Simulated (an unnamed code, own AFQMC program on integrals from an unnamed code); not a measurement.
# GaBP+ (triplet): quantum Monte Carlo beside coupled cluster, cc-pVDZ, part 2 of 2

unnamed code, Gaussian basis, and an in-house AFQMC program on its integrals; all values are calculated; cc-pVDZ, frozen cores. The steps go on from the part before.

### Step 9. CCSDT(Q) on UHF

in.yaml reads:

```yaml
crystal:
  periodic: [false, false, false]
  atoms:
    - {symbol: Ga, position_ang: [0.000000, -0.069543, 0.888688]}
    - {symbol: B, position_ang: [0.000000, 1.159402, -0.778760]}
    - {symbol: P, position_ang: [0.000000, -0.248130, -1.728650]}
basis:
  gaussian: {orbitals: cc-pVDZ}
total_charge: 1
magnetization: {spin_polarized: true, initial_magnetization: 2}
correlation: {method: ccsdt_q, electrons: outside_noble_gas}
```

Command:

```console
$ dft run in.yaml --threads 1 --pin off --events-out ev --progress --plain --max-ram 1843MiB
```

The log of the run (excerpt; [...] marks lines left out):

```text
Functional definition: HF
  name "HF"
  cite "Fock, Z. Phys. 61, 126 (1930) doi:10.1007/BF01340294"
  parent pbe
[...]
1156 factors; integrals over basis functions are off by at most 2.0e-7 eV
[...]
mean field -62267.35389200 eV, -2288.2830492025 hartree, gradient 9.9e-6 eV, S^2 2.149951; 19 other end points of the search recorded, 0 dependent functions left out
determinant -62267.35389200 eV, -2288.2830492025 hartree, with singles and doubles -62273.33607398 eV, -2288.5028903357 hartree
determinant -62266.93500791 eV, -2288.2676554962 hartree, with singles and doubles -62272.72168045 eV, -2288.4803117899 hartree
determinant -62266.76788469 eV, -2288.2615138313 hartree, with singles and doubles -62272.75283748 eV, -2288.4814567896 hartree
determinant -62266.04390942 eV, -2288.2349082308 hartree, with singles and doubles -62271.59159514 eV, -2288.4387819207 hartree
[...]
determinant -62264.94624489 eV, -2288.1945698033 hartree, with singles and doubles -62270.43049771 eV, -2288.3961123772 hartree
determinant -62264.67899479 eV, -2288.1847485434 hartree, with singles and doubles -62270.01548135 eV, -2288.3808608071 hartree
determinant -62264.60732538 eV, -2288.1821147409 hartree, with singles and doubles -62270.61939569 eV, -2288.4030542499 hartree
20 core orbitals not correlated: weight in the atoms' cores, before any rotation towards them, 0.998 or more for the frozen orbitals, at most 0.002 for the correlated occupied ones
reference -62267.35389200 eV, -2288.2830492025 hartree; 6, 4 occupied and 33, 35 virtual orbitals, 1156 factors
second order -5.09434185 eV of doubles, -0.00000000 eV of singles
cycle   1  -5.52077539 eV  change   -4.3e-1 eV  update   1.2e-1
[...]
cycle  24  -6.42001855 eV  change   -1.1e-7 eV  update   5.1e-7
perturbative correction -0.03940504 eV, -0.0014481087 hartree
Total energy: -62273.81331559 eV, -2288.5204286413 hartree
```

Run time: 46 s. Hardware: 1 thread of Arm Neoverse V2, shared host; peak memory 0.35 GiB.

From the report: ⟨S²⟩ of the determinant 2.150 (pure triplet: 2.00); correlation -6.4594 eV; T1 0.056; largest double amplitude 0.09.

### Step 10. CCSD(T) on UHF

in.yaml: that of step 9 with these lines changed.

```diff
@@ -7,5 +7,5 @@
 basis:
-  gaussian: {orbitals: cc-pVDZ}
+  gaussian: {orbitals: def2-TZVPP}
 total_charge: 1
 magnetization: {spin_polarized: true, initial_magnetization: 2}
-correlation: {method: ccsdt_q, electrons: outside_noble_gas}
+correlation: {method: ccsd_t, electrons: outside_noble_gas}
```

Same command.

The log of the run (excerpt; [...] marks lines left out):

```text
Functional definition: HF
  name "HF"
  cite "Fock, Z. Phys. 61, 126 (1930) doi:10.1007/BF01340294"
  parent pbe
[...]
768 factors; integrals over basis functions are off by at most 9.1e-4 eV
[...]
mean field -62268.59754087 eV, -2288.3287524555 hartree, gradient 1.8e-6 eV, S^2 2.172918; 18 other end points of the search recorded, 0 dependent functions left out
determinant -62268.59754087 eV, -2288.3287524555 hartree, with singles and doubles -62275.72329936 eV, -2288.5906192503 hartree
determinant -62268.20122162 eV, -2288.3141879918 hartree, with singles and doubles -62275.10187239 eV, -2288.5677822303 hartree
determinant -62268.01376933 eV, -2288.3072992472 hartree, with singles and doubles -62275.17722661 eV, -2288.5705514467 hartree
determinant -62267.30422024 eV, -2288.2812237990 hartree, with singles and doubles -62273.97019074 eV, -2288.5261936968 hartree
[...]
determinant -62266.03479165 eV, -2288.2345731587 hartree, with singles and doubles -62272.42461754 eV, -2288.4693949291 hartree
determinant -62265.89496684 eV, -2288.2294346919 hartree, with singles and doubles -62273.03526239 eV, -2288.4918357137 hartree
determinant -62268.59754087 eV, -2288.3287524555 hartree, with singles and doubles -62275.65737205 eV, -2288.5881964662 hartree
determinant -62268.01376933 eV, -2288.3072992472 hartree, with singles and doubles -62275.08933702 eV, -2288.5673215638 hartree
20 core orbitals not correlated: weight in the atoms' cores, before any rotation towards them, 0.998 or more for the frozen orbitals, at most 0.002 for the correlated occupied ones
reference -62268.59754087 eV, -2288.3287524555 hartree; 6, 4 occupied and 95, 97 virtual orbitals, 768 factors
second order -6.19900780 eV of doubles, -0.00000000 eV of singles
cycle   1  -7.05982917 eV  change    2.0e-6 eV  update   4.3e-6
perturbative correction -0.51428253 eV, -0.0188995346 hartree
Total energy: -62276.17165257 eV, -2288.6070959266 hartree
```

It took 92 s on 1 thread of Arm Neoverse V2, shared host; peak memory 0.76 GiB.

From the report: ⟨S²⟩ of the determinant 2.173 (pure triplet: 2.00); correlation -7.5741 eV; T1 0.050; largest double amplitude 0.07.

### Step 11. MP2 on UHF

in.yaml: that of step 10 with these lines changed.

```diff
@@ -7,5 +7,5 @@
 basis:
-  gaussian: {orbitals: def2-TZVPP}
+  gaussian: {orbitals: "def2-QZVPP.json"}
 total_charge: 1
 magnetization: {spin_polarized: true, initial_magnetization: 2}
-correlation: {method: ccsd_t, electrons: outside_noble_gas}
+correlation: {method: mp2, electrons: outside_noble_gas}
```

The command is unchanged.

The log of the run (excerpt; [...] marks lines left out):

```text
Functional definition: HF
  name "HF"
  cite "Fock, Z. Phys. 61, 126 (1930) doi:10.1007/BF01340294"
  parent pbe
[...]
1374 factors; integrals over basis functions are off by at most 7.7e-4 eV
[...]
mean field -62269.95353324 eV, -2288.3785842560 hartree, gradient 1.7e-6 eV, S^2 2.173557; 10 other end points of the search recorded, 0 dependent functions left out
20 core orbitals not correlated: weight in the atoms' cores, before any rotation towards them, 0.998 or more for the frozen orbitals, at most 0.002 for the correlated occupied ones
reference -62269.95353324 eV, -2288.3785842560 hartree; 6, 4 occupied and 190, 192 virtual orbitals, 1374 factors
second order -6.63752230 eV of doubles, -0.00000000 eV of singles
Total energy: -62276.59105554 eV, -2288.6225087015 hartree
```

Run time: 80 s. Hardware: 1 thread of Arm Neoverse V2, shared host; peak memory 0.63 GiB.

From the report: ⟨S²⟩ of the determinant 2.174 (pure triplet: 2.00).

### Step 12. Phaseless AFQMC, CISD trial on UHF

It reads the integrals that the CCSD(T) run on this determinant wrote.

Command:

```console
$ afqmc ham --method phaseless --trial cisd --walkers 60 --populations 1 --least-time 40 --time-step 0.005 --steps-per-block 50 --equilibration-blocks 28 --max-blocks 300 --target-error 0.00038 --factor-cut 1e-05 --start spin_pure --seed 3172 --release-times 0.24,0.51,0.99,1.62,2.4 --release-step 0.03 --release-every 4 --taylor-order 6
```

The log of the run:

```text
orbitals 39  electrons 6 4  factors 323 of 649
reference energy -2288.28304539 Eh
CCSD correlation -0.22003730 Eh in 16 cycles, weight of the determinant in the CISD state 0.8088
energy of the start -2288.495877 Eh
 block  time / (1/Eh)  mean weight  energy / Eh
     1     0.250  1.0001  -2288.495235
     2     0.500  1.0002  -2288.497074
     3     0.750  1.0007  -2288.499744
     4     1.000  1.0008  -2288.502206
     5     1.250  1.0004  -2288.507085
     6     1.500  0.9996  -2288.507337
     7     1.750  1.0000  -2288.507373
     8     2.000  1.0021  -2288.510104
     9     2.250  1.0005  -2288.511066
    10     2.500  1.0003  -2288.513077
    17     4.250  1.0015  -2288.519317
    25     6.250  1.0012  -2288.517479
    33     8.250  1.0002  -2288.523921
    41    10.250  1.0017  -2288.522594
    49    12.250  0.9991  -2288.521248
    57    14.250  0.9991  -2288.517558
    65    16.250  0.9982  -2288.517285
    73    18.250  0.9997  -2288.529611
    81    20.250  0.9991  -2288.527026
    89    22.250  0.9997  -2288.522809
    97    24.250  0.9999  -2288.528451
   105    26.250  0.9993  -2288.518959
   113    28.250  0.9995  -2288.531471
   121    30.250  0.9983  -2288.519704
   129    32.250  0.9994  -2288.510537
   137    34.250  0.9988  -2288.554035
   145    36.250  0.9993  -2288.508844
   153    38.250  1.0023  -2288.520998
   161    40.250  0.9988  -2288.518304
   169    42.250  0.9989  -2288.513964
   177    44.250  0.9992  -2288.515980
   185    46.250  1.0002  -2288.510555
   193    48.250  1.0014  -2288.524876
   201    50.250  1.0009  -2288.509185
   209    52.250  0.9990  -2288.508887
   217    54.250  0.9990  -2288.517082
   225    56.250  1.0002  -2288.508523
   233    58.250  1.0030  -2288.535688
   241    60.250  1.0020  -2288.514992
   249    62.250  1.0000  -2288.519083
   257    64.250  1.0001  -2288.512324
   265    66.250  1.0005  -2288.522966
   273    68.250  1.0027  -2288.519541
   281    70.250  0.9997  -2288.518678
   289    72.250  0.9988  -2288.517537
   297    74.250  1.0000  -2288.526500
   305    76.250  1.0009  -2288.540444
   313    78.250  1.0005  -2288.520275
   321    80.250  0.9990  -2288.521223
blocks merged  error / Eh  count
     1  0.000454  300
     2  0.000549  150
     4  0.000670  75
     8  0.000832  37
    16  0.000944  18
    32  0.001109  9
released: time / (1/Eh)  energy / Eh  error  mean overlap
  0.24  -2288.519262  0.000741  0.9911
  0.51  -2288.519809  0.000849  0.9913
  0.99  -2288.519934  0.000756  1.0063
  1.62  -2288.520932  0.000797  1.0078
  2.40  -2288.520676  0.000864  1.0237
energy -2288.519825 +/- 0.000944 Eh
```

Energy -62273.7969 ± 0.0257 eV. Caveats: constraint bias not in the error; error above the target.

### Step 13. AFQMC on the ladder

On the UHF determinant, counted from CCSDT(Q) (a yardstick, not exact):

```tsv
level	energy (eV)	from CCSDT(Q) (meV)	statistical error (meV)
HF	-62267.3538	+6459.5	
MP2	-62272.4481	+1365.2	
CCSD	-62273.3413	+472.0	
CCSD(T)	-62273.7161	+97.2	
CCSDT(Q)	-62273.8133	0.0	
Phaseless AFQMC, CISD trial, step 0.005, 60 walkers	-62273.7969	+16.4	25.7
```

The functionals' totals stand on their own zeros and serve differences with other points: PBE -62317.912 eV; r2SCAN -62329.531 eV; PBE0 -62319.705 eV; B3LYP -62332.889 eV; wB97M-V -62327.457 eV; B2PLYP -62315.487 eV.

### Step 14. What came out

This closing draws on all 2 parts.

| quantity | value |
| --- | --- |
| CCSD(T) on UHF from CCSDT(Q) | +97.2 meV |
| Phaseless AFQMC, CISD trial on UHF from CCSDT(Q) | +16.4 ± 25.7 meV |

What this shows: On UHF the phaseless walk with the CISD trial lies +16.4 meV from CCSDT(Q), within three error bars. Error bars are statistical and leave out the constraint, the time step and what remains of the start.
